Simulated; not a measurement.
# SrHg: response to strain

SrHg is deformed so: zz strain of -1 %. What stress and forces result, by LAPW, PAW and all-electron datasets made for the crystal?

Method: DFT PBEsol, scalar-relativistic.

**1. Starting point**

It takes space group Pm-3m (No. 221, cubic). Conventional cell: a = 3.955 Å, b = 3.955 Å, c = 3.955 Å, α = 90.00°, β = 90.00°, γ = 90.00°. Around Sr (site symmetry m-3m) lie 8 Hg at 3.43 Å. Hg (site symmetry m-3m) is surrounded by 8 Sr at 3.43 Å.

Structure file:

```cif
data_structure
_symmetry_space_group_name_H-M 'Pm-3m'
_symmetry_Int_Tables_number 221
_cell_length_a 3.9550
_cell_length_b 3.9550
_cell_length_c 3.9550
_cell_angle_alpha 90.000
_cell_angle_beta 90.000
_cell_angle_gamma 90.000
_cell_volume 61.86
loop_
_atom_site_label
_atom_site_type_symbol
_atom_site_symmetry_multiplicity
_atom_site_Wyckoff_symbol
_atom_site_fract_x
_atom_site_fract_y
_atom_site_fract_z
_atom_site_occupancy
Sr1 Sr 1 b 0.50000 0.50000 0.50000 1
Hg1 Hg 1 a 0.00000 0.00000 0.00000 1
```

The file gives the conventional cell by its symmetry; the runs use the cell typed in the input.

Atoms are numbered in the order of the input: Sr1, Hg2.

**2. After the deformation**

Space group Pm-3m before, P4/mmm after.

**3. Full-potential LAPW**

File input.yaml:

```yaml
crystal:
  lattice:
    - [3.955, 0.0, 0.0]
    - [0.0, 3.955, 0.0]
    - [0.0, 0.0, 3.91545]
  atoms:
    - { symbol: Sr, position: [0.5, 0.5, 0.5] }
    - { symbol: Hg, position: [0.0, 0.0, 0.0] }
kpoints:
  mp_grid: { grid: [8, 8, 8] }
  band_path:
    path:
      - [0.0, 0.0, 0.0]
      - [0.0, 0.5, 0.0]
      - [0.5, 0.5, 0.0]
      - [0.0, 0.0, 0.0]
      - [0.0, 0.0, 0.5]
      - [0.0, 0.5, 0.5]
      - [0.5, 0.5, 0.5]
      - [0.0, 0.0, 0.5]
      - [0.0, 0.5, 0.0]
    npoints: 5
scf:
  occupations: { method: fermi_dirac, width: 0.08 }
hamiltonian:
  xc: pbesol
  pseudopotentials: { kind: all_electron, lapw: { basis_error: 0.001 } }
output:
  forces: true
  stress: true
  eigenvalues: true
```

The run is started by

```sh
dft run input.yaml --threads 1 --pin off --max-ram 3072MiB --backend cpu --events-out ev --progress --plain --runs-dir out
```

The log of the run, shortened:

```text
LAPW: plane waves up to 6.168 Å⁻¹, error target 1.0e-3 eV per atom; small_component_spin mean_spin; Sr in spheres of 1.605 Å, 26 of its electrons in bands, Dirac shells []; Hg in spheres of 1.809 Å, 34 of its electrons in bands, Dirac shells []
[...]
Pseudopotentials: kind: all_electron
Pseudopotential: Sr, LAPW, valence charge 26, Koelling and Harmon's equation, gaussian nucleus
Pseudopotential: Hg, LAPW, valence charge 34, Koelling and Harmon's equation, gaussian nucleus
Functional definition: PBEsol
[...]
Crystal: 2 atoms, lattice volume = 61.246 Å³
Basis set: ecut = 144.94368687631945 eV, 251 PW (Γ), exchange–correlation at level 2
Bands: 36, of which v1, the nominal top of the filled ones, is band 30 counted from 1 (29 counted from 0)
Symmetry: 16 space group operations
Space group: P4/mmm (ITA 123), of the structure as read, at distance tolerance 3.9e-5 Å
k-points: 75 of 512
[...]
SCF iter   1: F=—  HF=-620152.964164 eV  |F-HF|=—  |Δ(HF+E_count)|=         —  Δρ=7.28e-3  dr2=3.82e-2  ethr=6.38e-5  ⟨swp⟩=3.1  Hψ=16994  notcnv=0
[...]
SCF iter  10: F=-620152.699367 eV  HF=-620152.699367 eV  |F-HF|=8.96e-9  |Δ(HF+E_count)|=   2.28e-7  Δρ=3.93e-6  dr2=1.06e-8  ethr=3.88e-10  ⟨swp⟩=2.1  Hψ=8371  notcnv=0
[...]
NSCF: frozen V_eff on 41 k-points
SCF converged after 10 iterations
Free energy (F): -620152.699367 eV
[...]
E sigma→0 (E₀):  -620152.682858 eV
Entropy (-TS):   -0.033018 eV (-16.509 meV/atom)
Fermi energy:    12.522410 eV
[...]
--- Forces (eV/Å), atoms counted from 1 ---
  atom   1  Sr    -0.00000000    -0.00000000    -0.00000000
  atom   2  Hg    -0.00000000     0.00000000     0.00000000
[...]
--- Stress (GPa, compression-positive) ---
       -0.655479      -0.000000       0.000000
       -0.000000      -0.655479      -0.000000
        0.000000      -0.000000      -0.588105
  P = ⅓ Tr σ = -0.6330 GPa (-6.330 kbar)
--- Band table (eV; the first three rows and the last of 75) ---
[...]
```

Wall time 27 s (1 thread of Arm Neoverse V2, shared host); peak memory 0.4 GiB.

In short: pressure -0.63 GPa; no gap.

**4. PAW on the default files**

File input.yaml:

```yaml
crystal:
  lattice:
    - [3.955, 0.0, 0.0]
    - [0.0, 3.955, 0.0]
    - [0.0, 0.0, 3.91545]
  atoms:
    - { symbol: Sr, position: [0.5, 0.5, 0.5] }
    - { symbol: Hg, position: [0.0, 0.0, 0.0] }
kpoints:
  mp_grid: { grid: [8, 8, 8] }
scf:
  occupations: { method: fermi_dirac, width: 0.08 }
hamiltonian:
  xc: pbesol
  pseudopotentials: { kind: paw }
output:
  forces: true
  stress: true
  eigenvalues: true
  efg: { contact_densities: true }
  write_density: true
  write_potential: true
  elf: true
  volumetric_format: npy
```

The run is started by

```sh
dft run input.yaml --threads 1 --pin off --max-ram 3072MiB --backend cpu --events-out ev --progress --plain --runs-dir out
```

The log of the run, shortened:

```text
Sr, Hg: output.efg is read without spin–orbit coupling, which moves field gradients at and beside such atoms by some per cent and up to a factor of two; PAW files take it under magnetization.noncollinear and magnetization.spin_orbit
[...]
Pseudopotentials: kind: paw
Pseudopotential: Sr, paw, valence charge 10, recommended cutoff 420 eV (normal)
Pseudopotential: Hg, paw, valence charge 20, recommended cutoff 420 eV (normal)
Functional definition: PBEsol
[...]
Crystal: 2 atoms, lattice volume = 61.246 Å³
Basis set: ecut = 420 eV, 1213 PW (Γ), exchange–correlation on 54×54×54 points (8 copies of the dense FFT grid, shifted against one another)
Bands: 19, of which v1, the nominal top of the filled ones, is band 15 counted from 1 (14 counted from 0)
Symmetry: 16 space group operations
Space group: P4/mmm (ITA 123), of the structure as read, at distance tolerance 3.9e-5 Å
k-points: 75 of 512
[...]
  atom   1  Sr     0.00000000    -0.00000000    -0.00000000
  atom   2  Hg    -0.00000000     0.00000000     0.00000000
[...]
--- Stress (GPa, compression-positive) ---
       -0.654286       0.000000       0.000000
        0.000000      -0.654286      -0.000000
        0.000000      -0.000000      -0.587052
  P = ⅓ Tr σ = -0.6319 GPa (-6.319 kbar)
--- PAW observables at the nuclei: V_zz in 10²¹ V/m², potentials from the cell's mean, atoms counted from 1 ---
  atom   1  Sr V_zz =    +0.312826   η = 0.0000   by run symmetry: allowed
            electrostatic potential = -5511.149679 V   contact ρ = 400394.759963 e/Å³
  atom   2  Hg V_zz =    +0.608459   η = 0.0000   by run symmetry: allowed
            electrostatic potential = -16789.955607 V   contact ρ = 14111941.370678 e/Å³
--- Band table (eV; the first three rows and the last of 75) ---
  k-point 0: bands = ["-104.7975", "-53.1585", "-53.1585", "-53.1582", "-25.1349", "-7.0869", "-7.0869", "-7.0790", "3.1619", "3.1682", "3.5051", "3.5146", "3.5146", "3.6497", "12.1143", "12.1182", "14.5933", "14.5933", "14.7698"]
[...]
```

Wall time 9 s (1 thread of Arm Neoverse V2, shared host); peak memory 0.43 GiB.

This run gives: pressure -0.63 GPa; no gap; Vzz Sr1 0.31 (η = 0.00), Hg2 0.61 (η = 0.00) (10²¹ V/m²).

Density in a lattice plane of the grid's cell (edges 3.96 and 3.92 Å, at 0.000 of the third edge), which holds Hg.

Ten even steps from ' ' (0.04 e/Å³) to '@' (17.55 e/Å³):
```
%%##**==::..                          ..::==**##
**++==::..                              ..::==++
----::..                                  ..::--
....                                          ..
                                                
                                                
                                                
                                                
                                                
                                                
                                                
                                                
                                                
                                                
                                                
....                                          ..
----::..                                  ..::--
**++==::..                              ..::==++
%%##**==::..                          ..::==**##
@@%%**==::..                          ..::==**%%
```
Columns run along the first of these edges and rows up along the second, over one cell in 24 and 20 even steps from the bottom left corner. Atoms in the plane (fractional): Hg at (0.00, 0.00).

ELF in the same plane.

Ten even steps from ' ' (0.06) to '@' (0.80):
```
%%%%##**++==--------::::::::::--------==++**##%%
******++++==----------::::::----------==++++****
++++++++====----------::::::----------====++++++
++++====------------::::::::::------------====++
====----------------::::::::::----------------==
------------------::::......::::----------------
--------------::::......  ......::::------------
------------::::....          ....::::----------
::::::::::::::....              ....::::::::::::
::::::::::::::....              ....::::::::::::
::::::::::::::....              ....::::::::::::
------------::::....          ....::::----------
--------------::::......  ......::::------------
------------------::::......::::----------------
====----------------::::::::::----------------==
++++====------------::::::::::------------====++
++++++++====----------::::::----------====++++++
******++++==----------::::::----------==++++****
%%%%##**++==--------::::::::::--------==++**##%%
@@@@##**++++==------::::::::::------==++++**##@@
```
Columns run along the first of these edges and rows up along the second, over one cell in 24 and 20 even steps from the bottom left corner. Atoms in the plane (fractional): Hg at (0.00, 0.00).

Both are smooth fields of the valence electrons: close to the nuclei they are not physical.

**5. All-electron PAW on datasets made for the crystal**

input.yaml, as its differences from that of step 4:

```diff
@@ -14,3 +14,3 @@
   xc: pbesol
-  pseudopotentials: { kind: paw }
+  pseudopotentials: { kind: all_electron, datasets: crystal }
 output:
@@ -20,5 +20 @@
   efg: { contact_densities: true }
-  write_density: true
-  write_potential: true
-  elf: true
-  volumetric_format: npy
```

The run is started by

```sh
dft run input.yaml --threads 1 --pin off --max-ram 3072MiB --backend cpu --events-out ev --progress --plain --runs-dir out
```

The log of the run, shortened:

```text
[...]
band count auto-derived: 18 (N_el = 22.0; filled up to band 11; 15 by the electrons, moments and atoms)
Sr, Hg: output.efg is read without spin–orbit coupling, which moves field gradients at and beside such atoms by some per cent and up to a factor of two; PAW files take it under magnetization.noncollinear and magnetization.spin_orbit
[...]
Pseudopotentials: kind: all_electron
Pseudopotential: Sr, paw, valence charge 10, recommended cutoff 260 eV (normal), Koelling and Harmon's equation, gaussian nucleus
Pseudopotential: Hg, paw, valence charge 12, recommended cutoff 260 eV (normal), Koelling and Harmon's equation, gaussian nucleus
Functional definition: PBEsol
[...]
Crystal: 2 atoms, lattice volume = 61.246 Å³
Basis set: ecut = 260 eV, 603 PW (Γ), exchange–correlation on 48×48×48 points (8 copies of the dense FFT grid, shifted against one another)
[...]
--- Forces (eV/Å), atoms counted from 1 ---
  atom   1  Sr     0.00000000    -0.00000000    -0.00000000
  atom   2  Hg     0.00000000     0.00000000     0.00000000
[...]
--- Stress (GPa, compression-positive) ---
       -0.655991       0.000000       0.000000
        0.000000      -0.655991      -0.000000
        0.000000      -0.000000      -0.588842
  P = ⅓ Tr σ = -0.6336 GPa (-6.336 kbar)
--- PAW observables at the nuclei: V_zz in 10²¹ V/m², potentials from the cell's mean, atoms counted from 1 ---
  atom   1  Sr V_zz =    +0.311738   η = 0.0000   by run symmetry: allowed
            electrostatic potential = -5509.257531 V   contact ρ = 400461.059144 e/Å³
  atom   2  Hg V_zz =    +0.603625   η = 0.0000   by run symmetry: allowed
            electrostatic potential = -16786.909462 V   contact ρ = 14102967.141067 e/Å³
--- Band table (eV; the first three rows and the last of 75) ---
  k-point 0: bands = ["-23.1214", "-5.0738", "-5.0738", "-5.0658", "5.1753", "5.1816", "5.5189", "5.5284", "5.5284", "5.6631", "14.1275", "14.1313", "16.6055", "16.6055", "16.7820", "18.0002"]
[...]
```

Wall time 12 s (1 thread of Arm Neoverse V2, shared host); peak memory 0.51 GiB.

Result: pressure -0.63 GPa; no gap; Vzz Sr1 0.31 (η = 0.00), Hg2 0.60 (η = 0.00) (10²¹ V/m²).

**6. Stress and forces compared**

Stress (GPa, compression positive):

```csv
method,xx,yy,zz,yz,xz,xy
LAPW,-0.66,-0.66,-0.59,0.00,0.00,0.00
PAW,-0.65,-0.65,-0.59,0.00,0.00,0.00
crystal datasets,-0.66,-0.66,-0.59,0.00,0.00,0.00
```

| method | pressure (GPa) | Vzz Sr1 (10²¹ V/m²) | Vzz Hg2 (10²¹ V/m²) | SCF cycles, all passes |
| --- | --- | --- | --- | --- |
| LAPW | -0.63 | – | – | 10 |
| PAW | -0.63 | 0.31 | 0.61 | 7 |
| crystal datasets | -0.63 | 0.31 | 0.60 | 8 |

**7. Outcome**

| quantity | value |
| --- | --- |
| pressure | LAPW -0.63, PAW -0.63, crystal datasets -0.63 GPa |
| largest shear or deviatoric stress (LAPW) | 0.04 GPa |

What this shows: The largest part of the stress beyond the pressure is 0.04 GPa in size, in the zz component; the atoms are carried along and not relaxed. No run of the undeformed cell stands beside it, so the pressure holds what the given cell had before the change. PAW: stress within 0.01 GPa of LAPW. Crystal datasets: stress within 0.01 GPa of LAPW. Spin-orbit coupling is left out, though the cell holds Hg; in elements this heavy it can shift bands and gaps by tenths of an eV.
